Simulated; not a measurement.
# Sr6Ir: a trial structure relaxed, part 3 of 3

The task: take a trial cell of Sr6Ir to zero force and stress.

DFT PBE, scalar-relativistic, plane waves, PAW. Earlier steps stand in the parts before.

## Step 5: Relaxation on the finer mesh

The end of the coarse run is made exact in the group found at a tolerance of 0.06 Å and reduced to its primitive cell.

File input.yaml:

```yaml
crystal:
  lattice:
    - [0.0, 5.2721775602, 5.2721775602]
    - [5.2721775602, 0.0, 5.2721775602]
    - [5.2721775602, 5.2721775602, 0.0]
  atoms:
    - { symbol: Sr, position: [0.5, 0.5, 0.0] }
    - { symbol: Sr, position: [0.5, 0.0, 0.5] }
    - { symbol: Sr, position: [0.0, 0.0, 0.5] }
    - { symbol: Sr, position: [0.0, 0.5, 0.0] }
    - { symbol: Sr, position: [0.0, 0.5, 0.5] }
    - { symbol: Sr, position: [0.5, 0.0, 0.0] }
    - { symbol: Ir, position: [0.0, 0.0, 0.0] }
basis:
  ecutwfc: 420
kpoints:
  mp_grid: { grid: [6, 6, 6] }
hamiltonian:
  xc: pbe
scf:
  occupations: { method: gaussian, width: 0.1 }
output:
  forces: true
  stress: true
  eigenvalues: true
relax:
  adjacent_minimum: "off"
  f_tol: 0.01
  max_steps: 80
  cell: { stress_tol: 0.05 }
```

Run with:

```console
> dft run input.yaml --threads 1 --pin off --max-ram 2048MiB --backend cpu --events-out ev --progress --plain --runs-dir out
```

Output:

```text
Warning: RAYON_NUM_THREADS=1 ignored (pool sized by the plan → 1); use --threads N
Engine: dft, aarch64-unknown-linux-gnu
Pseudopotentials: kind: paw
Pseudopotential: Sr, paw, valence charge 10, recommended cutoff 420 eV (normal), Sr.paw
Pseudopotential: Ir, paw, valence charge 17, recommended cutoff 420 eV (normal), Ir.paw
Functional definition: PBE
  parameter kappa = 0.804
  parameter beta = 0.06672455060314922
  exchange = pbe_x(kappa = kappa, mu = beta*pi^2/3)
  correlation = pbe_c(beta = beta)
Crystal: 7 atoms, lattice volume = 293.089 Å³
Basis set: ecut = 420 eV, 5769 PW (Γ), exchange–correlation on 100×100×100 points (8 copies of the dense FFT grid, shifted against one another)
Bands: 47, of which v1, the nominal top of the filled ones, is band 39 counted from 1 (38 counted from 0)
Symmetry: 48 space group operations
Space group: Fm-3m (ITA 225), of the structure as read, at distance tolerance 6.6e-5 Å
k-points: 16 of 216
Non-local potential: Sr, projectors of the file, l = 0: 3, l = 1: 2, l = 2: 2
Non-local potential: Ir, projectors of the file, l = 0: 3, l = 1: 2, l = 2: 2, l = 3: 1
PAW form: soft (Blöchl's): semilocal exchange-correlation on the pseudo side does not see the compensation charge
PAW one-centre angular grid: Sr, 110 points (default); XC on 64 Gauss nodes
PAW one-centre angular grid: Ir, 590 points (default); XC on 64 Gauss nodes
Initial density: superposition of atomic densities (neutral atoms: chi_scale 0, normalization atom), corrected by the library's trained network
Initial wavefunctions: pseudopotential atomic-orbital guess
Functional: x = pbe(κ = 0.804, μ = 0.2195149727645171), c = pbe(β = 0.06672455060314922)
SCF iter   1: F=—  HF=-33197.962027 eV  |F-HF|=—  |Δ(HF+E_count)|=         —  Δρ=3.49e-3  dr2=1.29e-1  ethr=1.77e-3  ⟨swp⟩=12.2  Hψ=3921  notcnv=0
preconditioner: auto → Kerker (q_TF=auto, 2.183 Å⁻¹)  [metal: Δε(μ)=0.011 eV  Ē_g=2.220 eV  σ=0.100 eV  W_gap=0.06  n_scr=58 (ndim 8)  ℏωp=9.9 eV  f_vac=0.000  D(μ)=12.06/eV (n_scr^D=112)]
SCF iter   2: F=—  HF=-33197.961501 eV  |F-HF|=—  |Δ(HF+E_count)|=   5.25e-4  Δρ=1.41e-3  dr2=2.20e-2  ethr=1.67e-4  ⟨swp⟩=2.0  Hψ=983  notcnv=0  defer=4
SCF iter   3: F=—  HF=-33197.959356 eV  |F-HF|=—  |Δ(HF+E_count)|=   2.15e-3  Δρ=5.24e-4  dr2=3.10e-3  ethr=2.86e-5  ⟨swp⟩=2.0  Hψ=832  notcnv=0  defer=4
SCF iter   4: F=—  HF=-33197.958987 eV  |F-HF|=—  |Δ(HF+E_count)|=   3.69e-4  Δρ=1.07e-4  dr2=6.82e-5  ethr=4.02e-6  ⟨swp⟩=2.0  Hψ=883  notcnv=0  defer=4
SCF iter   5: F=—  HF=-33197.958868 eV  |F-HF|=—  |Δ(HF+E_count)|=   1.19e-4  Δρ=4.25e-5  dr2=1.34e-5  ethr=8.86e-8  ⟨swp⟩=2.8  Hψ=1228  notcnv=0  defer=4
SCF iter   6: F=—  HF=-33197.958868 eV  |F-HF|=—  |Δ(HF+E_count)|=   2.61e-9  Δρ=1.70e-5  dr2=1.04e-6  ethr=1.73e-8  ⟨swp⟩=2.5  Hψ=1125  notcnv=0  defer=4
SCF iter   7: F=—  HF=-33197.958868 eV  |F-HF|=—  |Δ(HF+E_count)|=   1.59e-7  Δρ=4.17e-6  dr2=1.12e-7  ethr=1.36e-9  ⟨swp⟩=2.0  Hψ=1078  notcnv=0  defer=4
SCF iter   8: F=-33197.958868 eV  HF=-33197.958868 eV  |F-HF|=4.15e-9  |Δ(HF+E_count)|=   7.28e-9  Δρ=1.61e-6  dr2=1.53e-8  ethr=1.30e-10  ⟨swp⟩=11.9  Hψ=3751  notcnv=0
SCF 1 converged in 8 iterations: F = -33197.958868 eV  dr2 = 1.53e-8
relax step   1: F+E_penalty+E_count = -33197.95886818 eV  Δ(F+E_penalty+E_count) = +0.000e0 eV  max|allowed force component| = 2.385e-29 eV/Å  Δτ_max = 0.0000 Å  P = +0.104 GPa  Ω = 293.089 Å³  (8 SCF iters, dr2 threshold 1.00e-7 eV, accepted)
Crystal: 7 atoms, lattice volume = 294.083 Å³
Initial density: handed on by an earlier stage of this run
Initial wavefunctions: those handed on with the density
iter 1 solved again at ethr=2.81e-6 eV; its pass at ethr=3.10e-3 eV (dr2=2.16e-3 eV) is discarded
SCF iter   1: F=—  HF=-33197.959678 eV  |F-HF|=—  |Δ(HF+E_count)|=         —  Δρ=5.35e-4  dr2=2.56e-3  ethr=2.81e-6  ⟨swp⟩=2.0  Hψ=3321  notcnv=0
preconditioner: auto → Kerker (q_TF=auto, 2.182 Å⁻¹)  [metal: Δε(μ)=0.028 eV  Ē_g=2.191 eV  σ=0.100 eV  W_gap=0.16  n_scr=58 (ndim 8)  ℏωp=9.9 eV  f_vac=0.000  D(μ)=12.60/eV (n_scr^D=112)]
SCF iter   2: F=—  HF=-33197.959479 eV  |F-HF|=—  |Δ(HF+E_count)|=   1.99e-4  Δρ=1.51e-4  dr2=2.51e-4  ethr=2.81e-6  ⟨swp⟩=2.0  Hψ=799  notcnv=0
SCF iter   3: F=—  HF=-33197.959478 eV  |F-HF|=—  |Δ(HF+E_count)|=   1.42e-6  Δρ=2.90e-5  dr2=6.28e-6  ethr=3.26e-7  ⟨swp⟩=2.0  Hψ=834  notcnv=0
SCF iter   4: F=—  HF=-33197.959311 eV  |F-HF|=—  |Δ(HF+E_count)|=   1.67e-4  Δρ=5.07e-6  dr2=3.11e-7  ethr=8.16e-9  ⟨swp⟩=2.5  Hψ=936  notcnv=0
SCF iter   5: F=—  HF=-33197.959311 eV  |F-HF|=—  |Δ(HF+E_count)|=   2.84e-8  Δρ=1.45e-6  dr2=3.24e-8  ethr=4.04e-10  ⟨swp⟩=2.0  Hψ=849  notcnv=0
SCF iter   6: F=-33197.959311 eV  HF=-33197.959311 eV  |F-HF|=1.44e-9  |Δ(HF+E_count)|=   5.22e-9  Δρ=4.82e-7  dr2=2.89e-9  ethr=3.49e-11  ⟨swp⟩=6.4  Hψ=2932  notcnv=0
SCF 2 converged in 6 iterations: F = -33197.959311 eV  dr2 = 2.89e-9
relax step   2: F+E_penalty+E_count = -33197.95931105 eV  Δ(F+E_penalty+E_count) = -4.429e-4 eV  max|allowed force component| = 8.937e-29 eV/Å  Δτ_max = 0.0000 Å  P = +0.050 GPa  Ω = 294.083 Å³  energy of the carried Pulay correction = -3.343e-5 eV  (6 SCF iters, dr2 threshold 2.69e-8 eV, accepted)
Crystal: 7 atoms, lattice volume = 295.020 Å³
iter 1 solved again at ethr=2.50e-6 eV; its pass at ethr=3.10e-3 eV (dr2=1.93e-3 eV) is discarded
SCF iter   1: F=—  HF=-33197.959763 eV  |F-HF|=—  |Δ(HF+E_count)|=         —  Δρ=5.04e-4  dr2=2.28e-3  ethr=2.50e-6  ⟨swp⟩=2.1  Hψ=3318  notcnv=0
preconditioner: auto → Kerker (q_TF=auto, 2.181 Å⁻¹)  [metal: Δε(μ)=0.023 eV  Ē_g=2.186 eV  σ=0.100 eV  W_gap=0.13  n_scr=58 (ndim 8)  ℏωp=9.9 eV  f_vac=0.000  D(μ)=12.71/eV (n_scr^D=112)]
SCF iter   2: F=—  HF=-33197.959607 eV  |F-HF|=—  |Δ(HF+E_count)|=   1.56e-4  Δρ=1.42e-4  dr2=2.24e-4  ethr=2.50e-6  ⟨swp⟩=2.0  Hψ=800  notcnv=0
SCF iter   3: F=—  HF=-33197.959599 eV  |F-HF|=—  |Δ(HF+E_count)|=   7.95e-6  Δρ=2.70e-5  dr2=5.59e-6  ethr=2.91e-7  ⟨swp⟩=2.0  Hψ=831  notcnv=0
SCF iter   4: F=—  HF=-33197.959427 eV  |F-HF|=—  |Δ(HF+E_count)|=   1.71e-4  Δρ=5.21e-6  dr2=3.10e-7  ethr=7.26e-9  ⟨swp⟩=2.4  Hψ=935  notcnv=0
SCF iter   5: F=—  HF=-33197.959427 eV  |F-HF|=—  |Δ(HF+E_count)|=   2.71e-8  Δρ=1.27e-6  dr2=2.39e-8  ethr=4.02e-10  ⟨swp⟩=2.0  Hψ=857  notcnv=0
SCF iter   6: F=-33197.959427 eV  HF=-33197.959427 eV  |F-HF|=1.32e-9  |Δ(HF+E_count)|=   4.22e-9  Δρ=4.42e-7  dr2=2.52e-9  ethr=8.17e-12  ⟨swp⟩=7.0  Hψ=3051  notcnv=0
SCF 3 converged in 6 iterations: F = -33197.959427 eV  dr2 = 2.52e-9
relax step   3: F+E_penalty+E_count = -33197.95942747 eV  Δ(F+E_penalty+E_count) = -1.164e-4 eV  max|allowed force component| = 1.559e-29 eV/Å  Δτ_max = 0.0000 Å  P = +0.001 GPa  Ω = 295.020 Å³  energy of the carried Pulay correction = -6.488e-5 eV  (6 SCF iters, dr2 threshold 6.29e-9 eV, accepted)
Initial wavefunctions: pseudopotential atomic-orbital guess (no wavefunctions were taken with the density)
iter 1 solved again at ethr=7.36e-6 eV; its pass at ethr=3.10e-3 eV (dr2=5.67e-3 eV) is discarded
SCF iter   1: F=—  HF=-33197.959639 eV  |F-HF|=—  |Δ(HF+E_count)|=         —  Δρ=1.50e-5  dr2=9.16e-8  ethr=7.36e-6  ⟨swp⟩=3.0  Hψ=5936  notcnv=0
eigensolver tolerance schedule: the retry pair's looser diagonalisation over-reported the residual by 61894.90 of it (diagonalisation noise at an unbounded share of the residual, at the tolerance the schedule requests for it); recorded, not acted on — ethr = c·dr2/N_el stays at c = 1.0e-1
preconditioner: auto → Kerker (q_TF=auto, 2.181 Å⁻¹)  [metal: Δε(μ)=0.022 eV  Ē_g=2.181 eV  σ=0.100 eV  W_gap=0.12  n_scr=58 (ndim 8)  ℏωp=9.9 eV  f_vac=0.000  D(μ)=12.70/eV (n_scr^D=112)]
SCF iter   2: F=—  HF=-33197.959488 eV  |F-HF|=—  |Δ(HF+E_count)|=   1.51e-4  Δρ=7.08e-6  dr2=2.95e-8  ethr=1.19e-10  ⟨swp⟩=4.8  Hψ=2194  notcnv=0
SCF iter   3: F=—  HF=-33197.959489 eV  |F-HF|=—  |Δ(HF+E_count)|=   8.42e-7  Δρ=4.24e-6  dr2=7.84e-9  ethr=3.83e-11  ⟨swp⟩=1.2  Hψ=755  notcnv=0
SCF iter   4: F=—  HF=-33197.959489 eV  |F-HF|=—  |Δ(HF+E_count)|=   4.87e-7  Δρ=3.38e-7  dr2=5.02e-10  ethr=1.02e-11  ⟨swp⟩=2.6  Hψ=1269  notcnv=0
SCF iter   5: F=—  HF=-33197.959489 eV  |F-HF|=—  |Δ(HF+E_count)|=   1.55e-9  Δρ=1.20e-7  dr2=1.18e-10  ethr=1.00e-12  ⟨swp⟩=1.0  Hψ=752  notcnv=0
SCF iter   6: F=-33197.959489 eV  HF=-33197.959489 eV  |F-HF|=0.00e0  |Δ(HF+E_count)|=  5.82e-11  Δρ=3.04e-8  dr2=7.24e-12  ethr=1.00e-12  ⟨swp⟩=6.8  Hψ=3031  notcnv=0
SCF 4 converged in 6 iterations: F = -33197.959489 eV  dr2 = 7.24e-12
relax step   4: F+E_penalty+E_count = -33197.95948939 eV  Δ(F+E_penalty+E_count) = -6.193e-5 eV  max|allowed force component| = 1.022e-29 eV/Å  Δτ_max = 0.0000 Å  P = +0.000 GPa  Ω = 295.020 Å³  stress off target by 4.36e-4 GPa  SCF on the basis re-selected at this cell (its energy is not comparable with the rows above)  (6 SCF iters)
basis re-selected at this cell: Δ(F+E_penalty+E_count) = -6.193e-5 eV, ΔP = -0.000 GPa vs the last step (what re-selecting the basis moved, of the pressure what is left beyond the Pulay correction that the steps carried, after the strain that the cell walked since its last selection, with what the two solves' SCF thresholds leave and, on support functions, any second-order correction that the steps lacked; it is no measure of the basis error at this ecutwfc). This SCF's stress stands 4.36e-4 GPa from its target on what of the cell is left free (relax.cell.stress_tol is 5.00e-2 GPa) and its largest allowed force component is 1.02e-29 eV/Å (relax.f_tol is 1.00e-2 eV/Å): within both
SCF converged after 6 iterations
Free energy (F): -33197.959489 eV
Harris-Foulkes:  -33197.959489 eV  (|F-HF|=0.00e0)
Internal energy: -33197.895973 eV  (E = F + TS)
E sigma→0 (E₀):  -33197.927731 eV
Entropy (-TS):   -0.063517 eV (-9.074 meV/atom)
Fermi energy:    6.782840 eV
--- Per-component energies (eV) ---
  E_band       = -1056.181804
  E_kinetic    = 2079.662959
  E_local      = -7097.473023  (includes V_loc(G=0)·N_el)
  E_nonlocal   = 1291.832164
  E_hartree    = 2202.379132
  E_xc         = -1297.506772
  E_vxc        = -1258.401203  (∫ρ·V_xc dr)
  E_paw        = -25392.132077  (= ΣΔE_a)
  E_vpaw       = -476.561080  (= ΣTr[D̂ρ^β])
  E_aug_tail   = 0.000055  (compensation charges beyond the density's cutoff)
  E_ewald      = -4984.658410
  E_smearing   = -0.063517  (= −TS)
  E_closure    = -0.000000  (closes the sum)
  Σ components = -33197.959489   (vs F -33197.959489, Δ=0.00e0)
--- Forces (eV/Å), atoms counted from 1 ---
  atom   1  Sr     0.00000000    -0.00000000    -0.00000000
  atom   2  Sr    -0.00000000    -0.00000000     0.00000000
  atom   3  Sr     0.00000000    -0.00000000    -0.00000000
  atom   4  Sr     0.00000000    -0.00000000     0.00000000
  atom   5  Sr     0.00000000    -0.00000000    -0.00000000
  atom   6  Sr     0.00000000    -0.00000000    -0.00000000
  atom   7  Ir    -0.00000000     0.00000000     0.00000000
  max |Σ_I F_I| component: 6.65e-29 eV/Å
--- Stress (GPa, compression-positive) ---
        0.000436      -0.000000      -0.000000
       -0.000000       0.000436      -0.000000
       -0.000000      -0.000000       0.000436
  P = ⅓ Tr σ = 0.0004 GPa (0.004 kbar)
--- Band table (eV; the first three rows and the last of 16) ---
  k-point 0: bands = ["-83.7342", "-40.6098", "-40.6098", "-40.6098", "-29.4031", "-29.3493", "-29.3493", "-29.3493", "-29.3231", "-29.3231", "-11.8368", "-11.6611", "-11.6611", "-11.6611", "-11.5554", "-11.5554", "-11.5554", "-11.3421", "-11.3421", "-11.3421", "-11.2107", "-11.2107", "-11.1709", "-11.1709", "-11.1709", "-11.1451", "-11.1451", "-11.1451", "2.7514", "4.8502", "5.3066", "5.3066", "5.3066", "5.4974", "5.4974", "5.9589", "6.7057", "6.7057", "6.7057", "7.7511", "7.8952", "7.8952", "7.8952", "7.9287", "7.9287", "7.9754", "7.9754"]
  k-point 1: bands = ["-83.7342", "-40.6098", "-40.6098", "-40.6098", "-29.3995", "-29.3529", "-29.3475", "-29.3475", "-29.3249", "-29.3249", "-11.8108", "-11.6624", "-11.6383", "-11.6383", "-11.5488", "-11.5383", "-11.5383", "-11.3534", "-11.3534", "-11.3345", "-11.2272", "-11.2272", "-11.2076", "-11.1752", "-11.1752", "-11.1567", "-11.1567", "-11.1531", "2.8963", "4.8974", "5.3020", "5.3754", "5.3754", "5.5429", "5.5429", "6.0329", "6.4644", "6.7689", "6.7689", "7.6456", "7.6456", "7.6536", "7.6942", "7.9773", "7.9773", "8.1314", "8.1314"]
  k-point 2: bands = ["-83.7342", "-40.6098", "-40.6098", "-40.6098", "-29.3897", "-29.3628", "-29.3428", "-29.3428", "-29.3297", "-29.3297", "-11.7509", "-11.6689", "-11.5822", "-11.5822", "-11.5196", "-11.4918", "-11.4918", "-11.3850", "-11.3850", "-11.3168", "-11.3013", "-11.2846", "-11.2846", "-11.1855", "-11.1855", "-11.1718", "-11.1676", "-11.1676", "3.2853", "4.7760", "5.3676", "5.4857", "5.4857", "5.6999", "5.6999", "6.0362", "6.3287", "6.8260", "6.8260", "7.3371", "7.4773", "7.4773", "7.4979", "7.9552", "7.9552", "8.2564", "8.3443"]
  k-point 15: bands = ["-83.7342", "-40.6098", "-40.6098", "-40.6098", "-29.3728", "-29.3629", "-29.3497", "-29.3495", "-29.3362", "-29.3265", "-11.6229", "-11.5868", "-11.5782", "-11.5465", "-11.4792", "-11.4720", "-11.4299", "-11.4284", "-11.3908", "-11.3605", "-11.3510", "-11.3203", "-11.3179", "-11.2620", "-11.2225", "-11.2117", "-11.2095", "-11.1644", "4.0365", "4.7120", "5.1653", "5.3985", "5.8001", "5.8358", "5.8606", "5.8883", "6.1125", "6.7241", "6.7712", "6.7948", "7.4229", "7.8593", "7.8936", "7.9185", "8.0255", "8.1700", "8.4292"]
--- Relaxed structure (3 steps of the walk, 3 accepted, 1 SCFs on fresh bases) ---
  F+E_penalty+E_count = -33197.95948939 eV   max|allowed force component| = 1.022e-29 eV/Å   (the final SCF, on the basis selected at the relaxed cell)
  cell:  # Å, volume = 295.0203 Å³
    - [-1.8470723619246515e-34, 5.283730432559438, 5.283730432559438]
    - [5.283730432559438, -2.2212637455904214e-34, 5.283730432559438]
    - [5.283730432559438, 5.283730432559438, 3.264222708573737e-35]
  atoms:
    - { symbol: Sr, position: [0.5, 0.5, 0.0] }
    - { symbol: Sr, position: [0.5, 0.0, 0.5] }
    - { symbol: Sr, position: [1.570162491047895e-36, 1.570162491047895e-36, 0.5] }
    - { symbol: Sr, position: [0.0, 0.5, 0.0] }
    - { symbol: Sr, position: [0.0, 0.5, 0.5] }
    - { symbol: Sr, position: [0.5, 0.0, 0.0] }
    - { symbol: Ir, position: [2.824183172603116e-37, -3.2616130455002916e-37, -3.3423039984775315e-37] }
```

It took 45 s on 1 thread of Arm Neoverse V2, shared host; peak memory 0.55 GiB.

Relaxation path:

```csv
step,energy from step 1 (eV/cell),largest force component (eV/Å),pressure (GPa),volume (Å³)
1,0.0000,0.0000,0.10,293.09
2,-0.0004,0.0000,0.05,294.08
3,-0.0006,0.0000,0.00,295.02
4,-0.0006,0.0000,0.00,295.02
```

Step 1 is the start. Step 4 repeats the geometry before it on a plane-wave basis chosen anew for that cell, so its energy need not be comparable with the rows above.

Lengths and angles in the start's conventional setting:

|  | before | after | change |
| --- | --- | --- | --- |
| a (Å) | 10.544 | 10.567 | +0.2 % |
| b (Å) | 10.544 | 10.567 | +0.2 % |
| c (Å) | 10.544 | 10.567 | +0.2 % |
| volume (Å³/atom) | 41.87 | 42.15 | +0.7 % |
| shortest distance (Å) | 3.728 | 3.736 | +0.2 % |
| space group (0.01 Å) | Fm-3m | Fm-3m | same |

The run keeps the 48 symmetry operations of the start, so it could not have lowered the symmetry.

## Step 6: Outcome

The summary covers parts 1 to 3. Changes of volume or cell count from the first structure of part 1.

```
                              quantity                                                                         value
symmetry at the end (tolerance 0.05 Å)                                                   space group Fm-3m (No. 225)
                     conventional cell  a = 10.567 Å, b = 10.567 Å, c = 10.567 Å, α = 90.00°, β = 90.00°, γ = 90.00°
                                volume                                                                 42.15 Å³/atom
              energy over the elements                                                                 +0.39 eV/atom
                       gap on the mesh                                                                  none (metal)
```

What this shows: The space group Fm-3m (No. 225) is kept, and the volume per atom grows by 43.4 % from the first guess. The formation energy is positive, so the separate elements lie lower. No finished test with a distortion of lower symmetry is shown, so the end may be a saddle point. Spin-orbit coupling is left out for Ir. Other magnetic orders were not searched.
